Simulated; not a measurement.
**Molecular dynamics of YbPb3**

Input:

```yaml
crystal:
  lattice:
    - [10.048215, 0.0, 0.0]
    - [0.0, 10.048215, 0.0]
    - [0.0, 0.0, 10.048215]
  atoms:
    - { symbol: Yb, position: [0.0, 0.0, 0.0] }
    - { symbol: Pb, position: [0.0, 0.25, 0.25] }
    - { symbol: Pb, position: [0.25, 0.0, 0.25] }
    - { symbol: Pb, position: [0.25, 0.25, 0.0] }
    - { symbol: Yb, position: [0.0, 0.0, 0.5] }
    - { symbol: Pb, position: [0.0, 0.25, 0.75] }
    - { symbol: Pb, position: [0.25, 0.0, 0.75] }
    - { symbol: Pb, position: [0.25, 0.25, 0.5] }
    - { symbol: Yb, position: [0.0, 0.5, 0.0] }
    - { symbol: Pb, position: [0.0, 0.75, 0.25] }
    - { symbol: Pb, position: [0.25, 0.5, 0.25] }
    - { symbol: Pb, position: [0.25, 0.75, 0.0] }
    - { symbol: Yb, position: [0.0, 0.5, 0.5] }
    - { symbol: Pb, position: [0.0, 0.75, 0.75] }
    - { symbol: Pb, position: [0.25, 0.5, 0.75] }
    - { symbol: Pb, position: [0.25, 0.75, 0.5] }
    - { symbol: Yb, position: [0.5, 0.0, 0.0] }
    - { symbol: Pb, position: [0.5, 0.25, 0.25] }
    - { symbol: Pb, position: [0.75, 0.0, 0.25] }
    - { symbol: Pb, position: [0.75, 0.25, 0.0] }
    - { symbol: Yb, position: [0.5, 0.0, 0.5] }
    - { symbol: Pb, position: [0.5, 0.25, 0.75] }
    - { symbol: Pb, position: [0.75, 0.0, 0.75] }
    - { symbol: Pb, position: [0.75, 0.25, 0.5] }
    - { symbol: Yb, position: [0.5, 0.5, 0.0] }
    - { symbol: Pb, position: [0.5, 0.75, 0.25] }
    - { symbol: Pb, position: [0.75, 0.5, 0.25] }
    - { symbol: Pb, position: [0.75, 0.75, 0.0] }
    - { symbol: Yb, position: [0.5, 0.5, 0.5] }
    - { symbol: Pb, position: [0.5, 0.75, 0.75] }
    - { symbol: Pb, position: [0.75, 0.5, 0.75] }
    - { symbol: Pb, position: [0.75, 0.75, 0.5] }
basis:
  ecutwfc: 420.0
kpoints:
  mp_grid: { grid: [1, 1, 1] }
hamiltonian:
  xc: pbe
  dispersion: d3bj
scf:
  occupations: { method: fermi_dirac, width: 0.36 }
  lower_state_search: "off"
md:
  timestep: 2.25
  n_steps: 130
  ensemble: nvt_langevin
  temperature: 4200.0
  initial_velocities: maxwell_boltzmann
  seed: 659177
  friction: 0.02
```

Run as:

```bash
$ dft run input.yaml --threads 4 --pin off --max-ram 10240MiB --backend cpu --events-out ev --progress --plain --runs-dir out
```

It starts from a structure without forces on its atoms.

Output, in part (step lines):

```
md step     0: t =     0.00 fs  T =  4068.8 K  F+E_penalty+E_count = -396134.54204081 eV  E_kin = 16.829652 eV  (13 SCF iters)
[... lines left out ...]
```

The steps, from the saved trajectory:

```csv
time (fs),T (K),potential energy less start (eV)
0,4069,0.000
9,4004,0.095
18,3518,0.341
27,2535,0.678
36,3005,1.028
45,2663,1.343
54,2950,1.569
63,3197,1.845
72,3515,2.221
81,3904,2.657
90,3708,3.260
99,3881,3.892
108,3636,4.429
117,3111,4.797
126,3580,4.943
135,3872,4.882
144,4225,4.904
153,4059,4.973
162,4390,5.052
171,4771,5.457
180,4696,6.209
189,4029,7.554
198,4469,9.167
207,4418,10.820
216,4382,12.239
225,4446,13.014
234,4626,12.933
243,4200,12.944
252,4405,12.554
261,4229,12.071
270,4347,11.588
279,4886,11.048
288,4392,10.973
```

The run went to its last step. A run of 0.29 ps of so small a system gives no equilibrium averages. Limits of this set-up: coarse k mesh.

Mean squared displacements from the first frame to the last, about the centre of mass: Yb 0.91 Å², Pb 0.67 Å².

Last frame:

```xyz
32
Lattice="10.0482 0.0000 0.0000 0.0000 10.0482 0.0000 0.0000 0.0000 10.0482" Properties=species:S:1:pos:R:3
Yb 0.151 -0.054 0.686
Pb -0.668 2.283 2.791
Pb 2.403 -0.356 2.145
Pb 2.489 2.706 -0.212
Yb -0.268 -0.115 5.200
Pb 0.511 1.764 7.785
Pb 3.582 -0.386 7.251
Pb 2.774 2.121 4.650
Yb -1.200 3.982 0.713
Pb -0.603 7.303 3.115
Pb 1.490 4.100 2.795
Pb 2.587 7.515 -0.211
Yb 0.589 5.870 4.937
Pb -1.221 7.528 7.462
Pb 2.515 4.425 7.215
Pb 2.160 8.693 5.005
Yb 4.623 0.566 -0.309
Pb 4.891 2.596 2.723
Pb 7.536 0.149 2.332
Pb 7.323 2.268 -0.904
Yb 5.301 -0.219 4.210
Pb 4.828 2.228 6.879
Pb 7.776 0.125 7.317
Pb 7.033 2.172 4.626
Yb 5.374 4.223 -0.014
Pb 4.804 7.540 1.997
Pb 7.103 4.392 2.690
Pb 7.669 6.750 0.362
Yb 4.919 5.234 4.579
Pb 4.679 6.224 7.871
Pb 7.210 4.245 7.140
Pb 6.402 7.858 5.997
```

The run took 33 min on 4 threads of AMD EPYC 7R43 64-Core Processor (Zen 3) (shared host), peak memory 1.6 GiB.
